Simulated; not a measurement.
**TiCo: magnetism under pressure and tension**

Aim: scale the cell of TiCo and follow its moments, with and without spin polarisation. Methods of the runs shown: PAW.

Method: DFT, PBE, PAW with the program's default frozen-core files, scalar-relativistic.

### 1 The system as given

Symmetry: Pm-3m, No. 221, cubic system. Conventional cell: a = 2.986 Å, b = 2.986 Å, c = 2.986 Å, α = 90.00°, β = 90.00°, γ = 90.00°. Around Ti (site symmetry m-3m) lie 8 Co at 2.59 Å. Around Co (site symmetry m-3m) lie 8 Ti at 2.59 Å.

Structure file:

```
CELL_PARAMETERS angstrom
2.98611 0.00000 0.00000
0.00000 2.98611 0.00000
0.00000 0.00000 2.98611
ATOMIC_POSITIONS crystal
Ti 0.00000 0.00000 0.00000
Co 0.50000 0.50000 0.50000
```

Atoms are numbered in the order of the input: Ti1, Co2.

### 2 Free moments from the typed start, PAW

input.yaml reads:

```yaml
crystal:
  lattice:
    - [2.98611099, 0.0, 0.0]
    - [0.0, 2.98611099, 0.0]
    - [0.0, 0.0, 2.98611099]
  atoms:
    - { symbol: Ti, position: [0.0, 0.0, 0.0], spin: -1.0 }
    - { symbol: Co, position: [0.5, 0.5, 0.5], spin: 2.0 }
magnetization:
  spin_polarized: true
kpoints:
  mp_grid: { grid: [13, 13, 13] }
scf:
  occupations: { method: fermi_dirac, width: 0.03 }
  lower_state_search: "off"
hamiltonian:
  xc: pbe
  pseudopotentials: { kind: paw }
output:
  forces: true
  stress: true
  eigenvalues: true
  populations: true
```

Run with:

```
$ dft run input.yaml --threads 1 --pin off --max-ram 3072MiB --backend cpu --events-out ev --progress --plain --runs-dir out
```

Output, cut to the lines that bear on the results:

```text
[...]
Pseudopotentials: kind: paw
Pseudopotential: Ti, paw, valence charge 12, recommended cutoff 420 eV (normal)
Pseudopotential: Co, paw, valence charge 17, recommended cutoff 420 eV (normal)
Functional definition: PBE
[...]
Crystal: 2 atoms, lattice volume = 26.627 Å³
Basis set: ecut = 420 eV, 485 PW (Γ), exchange–correlation on 40×40×40 points (8 copies of the dense FFT grid, shifted against one another)
Bands: 20, of which v1, the nominal top of the filled ones, is band 15 counted from 1 (14 counted from 0)
Symmetry: 48 space group operations
Space group: Pm-3m (ITA 221), of the structure as read, at distance tolerance 3.0e-5 Å
[...]
Free energy (F): -7626.628181 eV
[...]
E sigma→0 (E₀):  -7626.626203 eV
Entropy (-TS):   -0.003956 eV (-1.978 meV/atom)
Fermi energy:    16.645670 eV
[...]
--- Forces (eV/Å), atoms counted from 1 ---
  atom   1  Ti    -0.00000000     0.00000000     0.00000000
  atom   2  Co     0.00000000    -0.00000000    -0.00000000
[...]
--- Stress (GPa, compression-positive) ---
       -0.110563       0.000000       0.000000
        0.000000      -0.110563       0.000000
        0.000000      -0.000000      -0.110563
  P = ⅓ Tr σ = -0.1106 GPa (-1.106 kbar)
--- Band table (eV; the first three rows and the last of 168) ---
[... band rows left out ...]
[...]
--- Löwdin populations: 2 sites ---
  site symbol       q [e]    m [muB]
     0     Ti     11.8304    -0.0498
     1     Co     16.8083     0.9728
  spilling = 0.012459 (of n_electrons = 29.000000)
```

It took 9.1 s on 1 thread of Arm Neoverse V1, shared host; peak memory 0.36 GiB.

Result: total moment 0.88 μB; site moments Ti1 -0.04, Co2 0.99 μB; pressure -0.11 GPa; no gap.

### 3 No spin polarisation, PAW

input.yaml: that of step 2 with these lines changed.

```diff
@@ -6,6 +6,4 @@
   atoms:
-    - { symbol: Ti, position: [0.0, 0.0, 0.0], spin: -1.0 }
-    - { symbol: Co, position: [0.5, 0.5, 0.5], spin: 2.0 }
-magnetization:
-  spin_polarized: true
+    - { symbol: Ti, position: [0.0, 0.0, 0.0] }
+    - { symbol: Co, position: [0.5, 0.5, 0.5] }
 kpoints:
@@ -22,2 +20 @@
   eigenvalues: true
-  populations: true
```

Run with:

```
$ dft run input.yaml --threads 1 --pin off --max-ram 3072MiB --backend cpu --events-out ev --progress --plain --runs-dir out
```

Output, cut to the lines that bear on the results:

```text
[...]
Pseudopotentials: kind: paw
Pseudopotential: Ti, paw, valence charge 12, recommended cutoff 420 eV (normal)
Pseudopotential: Co, paw, valence charge 17, recommended cutoff 420 eV (normal)
Functional definition: PBE
[...]
Crystal: 2 atoms, lattice volume = 26.627 Å³
Basis set: ecut = 420 eV, 485 PW (Γ), exchange–correlation on 40×40×40 points (8 copies of the dense FFT grid, shifted against one another)
[...]
--- Stress (GPa, compression-positive) ---
       -2.515902       0.000000       0.000000
       -0.000000      -2.515902       0.000000
       -0.000000       0.000000      -2.515902
  P = ⅓ Tr σ = -2.5159 GPa (-25.159 kbar)
--- Band table (eV; the first three rows and the last of 84) ---
  k-point 0: bands = ["-78.3389", "-41.6201", "-41.6201", "-41.6201", "-40.5416", "-16.6480", "-16.6480", "-16.6480", "8.9346", "12.8756", "12.8756", "15.1875", "15.1875", "15.1875", "17.4113", "17.4113", "19.3348", "19.3348", "19.3348"]
[...]
```

It took 2.1 s on 1 thread of Arm Neoverse V1, shared host; peak memory 0.33 GiB.

Read from it: pressure -2.52 GPa; no gap.

### 4 Volume scaled by 0.72, PAW

input.yaml reads:

```yaml
crystal:
  lattice:
    - [2.6763943929, 0.0, 0.0]
    - [0.0, 2.6763943929, 0.0]
    - [0.0, 0.0, 2.6763943929]
  atoms:
    - { symbol: Ti, position: [0.0, 0.0, 0.0], spin: -1.0 }
    - { symbol: Co, position: [0.5, 0.5, 0.5], spin: 2.0 }
magnetization:
  spin_polarized: true
kpoints:
  mp_grid: { grid: [13, 13, 13] }
scf:
  occupations: { method: fermi_dirac, width: 0.03 }
  lower_state_search: "off"
hamiltonian:
  xc: pbe
  pseudopotentials: { kind: paw }
output:
  forces: true
  stress: true
  eigenvalues: true
  populations: true
```

Run with:

```
$ dft run input.yaml --threads 1 --pin off --max-ram 3072MiB --backend cpu --events-out ev --progress --plain --runs-dir out
```

Output, cut to the lines that bear on the results:

```text
[...]
Pseudopotentials: kind: paw
Pseudopotential: Ti, paw, valence charge 12, recommended cutoff 420 eV (normal)
Pseudopotential: Co, paw, valence charge 17, recommended cutoff 420 eV (normal)
Functional definition: PBE
[...]
Crystal: 2 atoms, lattice volume = 19.171 Å³
Basis set: ecut = 420 eV, 389 PW (Γ), exchange–correlation on 36×36×36 points (8 copies of the dense FFT grid, shifted against one another)
Bands: 20, of which v1, the nominal top of the filled ones, is band 15 counted from 1 (14 counted from 0)
Symmetry: 48 space group operations
[...]
WARN: the starting moments were not kept: the SCF closed with an absolute magnetisation of 6.2e-6 μB, where they sum to 3 μB in size (2 sites). That is at most 0.1 of that sum. Measured as dr2_m measures the in/out step, that magnetisation stands 7.9e-11 eV from none, at or under the [...]
      106.242026       0.000000       0.000000
        0.000000     106.242026       0.000000
        0.000000       0.000000     106.242026
  P = ⅓ Tr σ = 106.2420 GPa (1062.420 kbar)
--- Band table (eV; the first three rows and the last of 168) ---
  k-point 0 ↑: bands = ["-71.3734", "-34.6804", "-34.6804", "-34.6804", "-32.4940", "-8.4211", "-8.4211", "-8.4211", "15.3755", "18.2387", "18.2387", "21.9548", "21.9548", "21.9548", "25.2556", "25.2556", "28.2481", "28.2481", "28.2481", "36.0158"]
[...]
--- Löwdin populations: 2 sites ---
  site symbol       q [e]    m [muB]
     0     Ti     11.9535     0.0000
     1     Co     16.8008     0.0000
  spilling = 0.008471 (of n_electrons = 29.000000)
```

Run time: 10 s. Hardware: 1 thread of Arm Neoverse V1, shared host; peak memory 0.33 GiB.

Result: total moment 0.00 μB; site moments Ti1 0.00, Co2 0.00 μB; pressure 106.24 GPa; no gap.

### 5 Volume scaled by 0.72, no spin polarisation, PAW

input.yaml: that of step 4 with these lines changed.

```diff
@@ -6,6 +6,4 @@
   atoms:
-    - { symbol: Ti, position: [0.0, 0.0, 0.0], spin: -1.0 }
-    - { symbol: Co, position: [0.5, 0.5, 0.5], spin: 2.0 }
-magnetization:
-  spin_polarized: true
+    - { symbol: Ti, position: [0.0, 0.0, 0.0] }
+    - { symbol: Co, position: [0.5, 0.5, 0.5] }
 kpoints:
@@ -22,2 +20 @@
   eigenvalues: true
-  populations: true
```

Run with:

```
$ dft run input.yaml --threads 1 --pin off --max-ram 3072MiB --backend cpu --events-out ev --progress --plain --runs-dir out
```

Output, cut to the lines that bear on the results:

```text
[...]
Pseudopotentials: kind: paw
Pseudopotential: Ti, paw, valence charge 12, recommended cutoff 420 eV (normal)
Pseudopotential: Co, paw, valence charge 17, recommended cutoff 420 eV (normal)
Functional definition: PBE
[...]
Crystal: 2 atoms, lattice volume = 19.171 Å³
Basis set: ecut = 420 eV, 389 PW (Γ), exchange–correlation on 36×36×36 points (8 copies of the dense FFT grid, shifted against one another)
[...]
--- Stress (GPa, compression-positive) ---
      106.242328      -0.000000       0.000000
        0.000000     106.242328       0.000000
        0.000000       0.000000     106.242328
  P = ⅓ Tr σ = 106.2423 GPa (1062.423 kbar)
--- Band table (eV; the first three rows and the last of 84) ---
  k-point 0: bands = ["-71.3733", "-34.6804", "-34.6804", "-34.6804", "-32.4940", "-8.4210", "-8.4210", "-8.4210", "15.3755", "18.2387", "18.2387", "21.9548", "21.9548", "21.9548", "25.2557", "25.2557", "28.2482", "28.2482", "28.2482"]
[...]
```

Run time: 2.1 s. Hardware: 1 thread of Arm Neoverse V1, shared host; peak memory 0.31 GiB.

In short: pressure 106.24 GPa; no gap.

### 6 Volume scaled by 0.72, start moments a quarter as large, PAW

input.yaml: that of step 5 with these lines changed.

```diff
@@ -6,4 +6,6 @@
   atoms:
-    - { symbol: Ti, position: [0.0, 0.0, 0.0] }
-    - { symbol: Co, position: [0.5, 0.5, 0.5] }
+    - { symbol: Ti, position: [0.0, 0.0, 0.0], spin: -0.25 }
+    - { symbol: Co, position: [0.5, 0.5, 0.5], spin: 0.5 }
+magnetization:
+  spin_polarized: true
 kpoints:
```

Run with:

```
$ dft run input.yaml --threads 1 --pin off --max-ram 3072MiB --backend cpu --events-out ev --progress --plain --runs-dir out
```

Output, cut to the lines that bear on the results:

```text
[...]
Pseudopotentials: kind: paw
Pseudopotential: Ti, paw, valence charge 12, recommended cutoff 420 eV (normal)
Pseudopotential: Co, paw, valence charge 17, recommended cutoff 420 eV (normal)
Functional definition: PBE
[...]
Crystal: 2 atoms, lattice volume = 19.171 Å³
Basis set: ecut = 420 eV, 389 PW (Γ), exchange–correlation on 36×36×36 points (8 copies of the dense FFT grid, shifted against one another)
Bands: 19, of which v1, the nominal top of the filled ones, is band 15 counted from 1 (14 counted from 0)
Symmetry: 48 space group operations
[...]
WARN: the starting moments were not kept: the SCF closed with an absolute magnetisation of 1.2e-5 μB, where they sum to 0.75 μB in size (2 sites). That is at most 0.1 of that sum. Measured as dr2_m measures the in/out step, that magnetisation stands 2.3e-10 eV from none, at or under the [...]
--- Forces (eV/Å), atoms counted from 1 ---
  atom   1  Ti    -0.00000000    -0.00000000     0.00000000
  atom   2  Co    -0.00000000    -0.00000000     0.00000000
[...]
--- Stress (GPa, compression-positive) ---
      106.242216       0.000000       0.000000
        0.000000     106.242216       0.000000
        0.000000       0.000000     106.242216
  P = ⅓ Tr σ = 106.2422 GPa (1062.422 kbar)
--- Band table (eV; the first three rows and the last of 168) ---
  k-point 0 ↑: bands = ["-71.3734", "-34.6804", "-34.6804", "-34.6804", "-32.4940", "-8.4211", "-8.4211", "-8.4211", "15.3755", "18.2387", "18.2387", "21.9548", "21.9548", "21.9548", "25.2556", "25.2556", "28.2481", "28.2481", "28.2481"]
[...]
```

Wall time 10 s (1 thread of Arm Neoverse V1, shared host); peak memory 0.32 GiB.

Read from it: total moment 0.00 μB; site moments Ti1 0.00, Co2 0.00 μB; pressure 106.24 GPa; no gap.

### 7 Volume scaled by 0.8, PAW

input.yaml reads:

```yaml
crystal:
  lattice:
    - [2.7720598854, 0.0, 0.0]
    - [0.0, 2.7720598854, 0.0]
    - [0.0, 0.0, 2.7720598854]
  atoms:
    - { symbol: Ti, position: [0.0, 0.0, 0.0], spin: -1.0 }
    - { symbol: Co, position: [0.5, 0.5, 0.5], spin: 2.0 }
magnetization:
  spin_polarized: true
kpoints:
  mp_grid: { grid: [13, 13, 13] }
scf:
  occupations: { method: fermi_dirac, width: 0.03 }
  lower_state_search: "off"
hamiltonian:
  xc: pbe
  pseudopotentials: { kind: paw }
output:
  forces: true
  stress: true
  eigenvalues: true
  populations: true
```

Run with:

```
$ dft run input.yaml --threads 1 --pin off --max-ram 3072MiB --backend cpu --events-out ev --progress --plain --runs-dir out
```

Output, cut to the lines that bear on the results:

```text
[...]
Pseudopotentials: kind: paw
Pseudopotential: Ti, paw, valence charge 12, recommended cutoff 420 eV (normal)
Pseudopotential: Co, paw, valence charge 17, recommended cutoff 420 eV (normal)
Functional definition: PBE
[...]
Crystal: 2 atoms, lattice volume = 21.301 Å³
Basis set: ecut = 420 eV, 437 PW (Γ), exchange–correlation on 40×40×40 points (8 copies of the dense FFT grid, shifted against one another)
Bands: 20, of which v1, the nominal top of the filled ones, is band 15 counted from 1 (14 counted from 0)
Symmetry: 48 space group operations
[...]
WARN: the starting moments were not kept: the SCF closed with an absolute magnetisation of 6.8e-6 μB, where they sum to 3 μB in size (2 sites). That is at most 0.1 of that sum. Measured as dr2_m measures the in/out step, that magnetisation stands 7.6e-11 eV from none, at or under the [...]
--- Forces (eV/Å), atoms counted from 1 ---
  atom   1  Ti    -0.00000000    -0.00000000     0.00000000
  atom   2  Co     0.00000000    -0.00000000    -0.00000000
[...]
--- Stress (GPa, compression-positive) ---
       56.964920       0.000000       0.000000
        0.000000      56.964920      -0.000000
        0.000000       0.000000      56.964920
  P = ⅓ Tr σ = 56.9649 GPa (569.649 kbar)
--- Band table (eV; the first three rows and the last of 168) ---
[... band rows left out ...]
[...]
--- Löwdin populations: 2 sites ---
  site symbol       q [e]    m [muB]
     0     Ti     11.8965     0.0000
     1     Co     16.8248    -0.0000
  spilling = 0.009610 (of n_electrons = 29.000000)
```

Run time: 12 s. Hardware: 1 thread of Arm Neoverse V1, shared host; peak memory 0.34 GiB.

In short: total moment 0.00 μB; site moments Ti1 0.00, Co2 0.00 μB; pressure 56.96 GPa; no gap.

### 8 Volume scaled by 0.8, no spin polarisation, PAW

input.yaml: that of step 7 with these lines changed.

```diff
@@ -6,6 +6,4 @@
   atoms:
-    - { symbol: Ti, position: [0.0, 0.0, 0.0], spin: -1.0 }
-    - { symbol: Co, position: [0.5, 0.5, 0.5], spin: 2.0 }
-magnetization:
-  spin_polarized: true
+    - { symbol: Ti, position: [0.0, 0.0, 0.0] }
+    - { symbol: Co, position: [0.5, 0.5, 0.5] }
 kpoints:
@@ -22,2 +20 @@
   eigenvalues: true
-  populations: true
```

Run with:

```
$ dft run input.yaml --threads 1 --pin off --max-ram 3072MiB --backend cpu --events-out ev --progress --plain --runs-dir out
```

Output, cut to the lines that bear on the results:

```text
[...]
Pseudopotentials: kind: paw
Pseudopotential: Ti, paw, valence charge 12, recommended cutoff 420 eV (normal)
Pseudopotential: Co, paw, valence charge 17, recommended cutoff 420 eV (normal)
Functional definition: PBE
[...]
Crystal: 2 atoms, lattice volume = 21.301 Å³
Basis set: ecut = 420 eV, 437 PW (Γ), exchange–correlation on 40×40×40 points (8 copies of the dense FFT grid, shifted against one another)
[...]
--- Stress (GPa, compression-positive) ---
       56.964858       0.000000       0.000000
        0.000000      56.964858       0.000000
       -0.000000       0.000000      56.964858
  P = ⅓ Tr σ = 56.9649 GPa (569.649 kbar)
--- Band table (eV; the first three rows and the last of 84) ---
  k-point 0: bands = ["-73.8346", "-37.1303", "-37.1303", "-37.1303", "-35.2682", "-11.2840", "-11.2840", "-11.2840", "12.9982", "16.3753", "16.3753", "19.5726", "19.5726", "19.5726", "22.5012", "22.5012", "25.1179", "25.1179", "25.1179"]
[...]
```

It took 2.1 s on 1 thread of Arm Neoverse V1, shared host; peak memory 0.32 GiB.

In short: pressure 56.96 GPa; no gap.

### 9 Volume scaled by 0.85, PAW

input.yaml reads:

```yaml
crystal:
  lattice:
    - [2.8286480935, 0.0, 0.0]
    - [0.0, 2.8286480935, 0.0]
    - [0.0, 0.0, 2.8286480935]
  atoms:
    - { symbol: Ti, position: [0.0, 0.0, 0.0], spin: -1.0 }
    - { symbol: Co, position: [0.5, 0.5, 0.5], spin: 2.0 }
magnetization:
  spin_polarized: true
kpoints:
  mp_grid: { grid: [13, 13, 13] }
scf:
  occupations: { method: fermi_dirac, width: 0.03 }
  lower_state_search: "off"
hamiltonian:
  xc: pbe
  pseudopotentials: { kind: paw }
output:
  forces: true
  stress: true
  eigenvalues: true
  populations: true
```

Run with:

```
$ dft run input.yaml --threads 1 --pin off --max-ram 3072MiB --backend cpu --events-out ev --progress --plain --runs-dir out
```

Output, cut to the lines that bear on the results:

```text
[...]
Pseudopotentials: kind: paw
Pseudopotential: Ti, paw, valence charge 12, recommended cutoff 420 eV (normal)
Pseudopotential: Co, paw, valence charge 17, recommended cutoff 420 eV (normal)
Functional definition: PBE
[...]
Crystal: 2 atoms, lattice volume = 22.633 Å³
Basis set: ecut = 420 eV, 461 PW (Γ), exchange–correlation on 40×40×40 points (8 copies of the dense FFT grid, shifted against one another)
Bands: 20, of which v1, the nominal top of the filled ones, is band 15 counted from 1 (14 counted from 0)
Symmetry: 48 space group operations
[...]
WARN: the starting moments were not kept: the SCF closed with an absolute magnetisation of 4.5e-5 μB, where they sum to 3 μB in size (2 sites). That is at most 0.1 of that sum. Measured as dr2_m measures the in/out step, that magnetisation stands 4.4e-9 eV from none, at or under the [...]
--- Forces (eV/Å), atoms counted from 1 ---
  atom   1  Ti    -0.00000000    -0.00000000    -0.00000000
  atom   2  Co     0.00000000    -0.00000000    -0.00000000
[...]
--- Stress (GPa, compression-positive) ---
       35.776456       0.000000       0.000000
        0.000000      35.776456      -0.000000
        0.000000       0.000000      35.776456
  P = ⅓ Tr σ = 35.7765 GPa (357.765 kbar)
--- Band table (eV; the first three rows and the last of 168) ---
[... band rows left out ...]
[...]
--- Löwdin populations: 2 sites ---
  site symbol       q [e]    m [muB]
     0     Ti     11.8647    -0.0000
     1     Co     16.8359     0.0000
  spilling = 0.010324 (of n_electrons = 29.000000)
```

Run time: 76 s. Hardware: 1 thread of Arm Neoverse V1, shared host; peak memory 0.49 GiB.

Result: total moment 0.00 μB; site moments Ti1 0.00, Co2 0.00 μB; pressure 35.78 GPa; no gap.

(Part 1 of 4 ends here.)
